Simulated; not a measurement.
Program: an electronic-structure code.

input.yaml

```yaml
crystal:
  lattice:
    - [7.871941, 0.0, 0.0]
    - [0.0, 7.871941, 0.0]
    - [0.0, 0.0, 18.903956]
  atoms:
    - { symbol: Rb, position: [0.0, 0.0, 0.052899] }
    - { symbol: Cl, position: [0.24720231, 0.25312191, -0.03721776] }
    - { symbol: Rb, position: [-0.0002661, -0.03967283, 0.25384627] }
    - { symbol: Cl, position: [0.27026349, 0.22569241, 0.15931972] }
    - { symbol: Rb, position: [0.0, 0.5, 0.052899] }
    - { symbol: Cl, position: [0.25165102, 0.74931231, 0.11915315] }
    - { symbol: Rb, position: [-0.00457519, 0.47770886, 0.40358773] }
    - { symbol: Cl, position: [0.25549136, 0.71027865, 0.3307357] }
    - { symbol: Rb, position: [0.5, 0.0, 0.052899] }
    - { symbol: Cl, position: [0.75064198, 0.24867837, 0.11874549] }
    - { symbol: Rb, position: [0.49984502, -0.02130118, 0.26845687] }
    - { symbol: Cl, position: [0.75867676, 0.22505923, 0.33208255] }
    - { symbol: Rb, position: [0.5, 0.5, 0.052899] }
    - { symbol: Cl, position: [0.7473023, 0.75235095, 0.12372627] }
    - { symbol: Rb, position: [0.5403846, 0.49118512, 0.25425682] }
    - { symbol: Cl, position: [0.756076, 0.74205415, 0.34369946] }
    - { symbol: C, position: [0.10121003, 0.92930126, 0.45007098] }
    - { symbol: O, position: [0.12750276, 1.05442687, 0.41857545] }
    - { symbol: O, position: [0.07351786, 0.81069086, 0.4853102] }
total_charge: 12
basis:
  ecutwfc: 420.0
kpoints:
  mp_grid: { grid: [2, 2, 1] }
hamiltonian:
  xc: pbesol
scf:
  occupations: { method: gaussian, width: 0.05 }
  lower_state_search: "off"
  max_iter: 54
neb:
  images: 4
  f_tol: 0.05
  max_iterations: 8
  order_check: false
  climbing: immediate
  constraints: [{ sites: [0, 4, 8, 12] }]
  final_atoms:
    - { symbol: Rb, position: [0.0, 0.0, 0.05289898] }
    - { symbol: Cl, position: [0.24986207, 0.24852379, 0.10123365] }
    - { symbol: Rb, position: [-0.25784991, 0.19200422, 0.28230926] }
    - { symbol: Cl, position: [-0.00793245, 0.49121128, 0.29681063] }
    - { symbol: Rb, position: [0.0, 0.5, 0.05289898] }
    - { symbol: Cl, position: [0.24984782, 0.75196333, 0.10608845] }
    - { symbol: Rb, position: [-0.25793459, 0.6831466, 0.3947312] }
    - { symbol: Cl, position: [-0.0100988, 0.98892651, 0.38376901] }
    - { symbol: Rb, position: [0.5, 0.0, 0.05289898] }
    - { symbol: Cl, position: [0.75008348, 0.24788106, 0.10543259] }
    - { symbol: Rb, position: [0.24181781, 0.28826575, 0.38940009] }
    - { symbol: Cl, position: [0.49217248, 0.4909295, 0.29703997] }
    - { symbol: Rb, position: [0.5, 0.5, 0.05289898] }
    - { symbol: Cl, position: [0.75009759, 0.75175056, 0.10192977] }
    - { symbol: Rb, position: [0.24237916, 0.789595, 0.28310462] }
    - { symbol: Cl, position: [0.49443892, 0.98928887, 0.38409554] }
    - { symbol: C, position: [-0.25588351, 1.09005096, 0.50316858] }
    - { symbol: O, position: [-0.25579156, 1.23407369, 0.48794666] }
    - { symbol: O, position: [-0.25646713, 0.95163078, 0.52579145] }
```

Run as:

```bash
$ dft run input.yaml --threads 2 --pin off --max-ram 5120MiB --backend cpu --events-out ev --progress --plain --runs-dir out
```

**Question.** Does this input run?

**Answer.** The run did not converge.

```
[...]
Error: did not converge after 54 iterations: dr2 = 2.41e-5 (threshold 1.00e-7), under the density mixer `msr1`, which `scf.mixing.algorithm: auto` chose by the deck's other keys (type `scf.mixing.algorithm: msr1` to keep it); raise `scf.max_iter`, which need not help a stalled SCF, or adjust the mixing (`scf.mixing`) or, under a smearing, its width (`scf.occupations.width`, in either direction: another width is another result); this run sums exchange and correlation on more points than the …
```

The PBEsol path search behind this (19 atoms in its input) lasted 69 s of wall time on 2 threads of Intel Xeon Platinum 8259CL (Skylake/Cascade Lake), with a peak memory of 1.6 GiB. The host was shared, so the time is rough. The program was a development build.
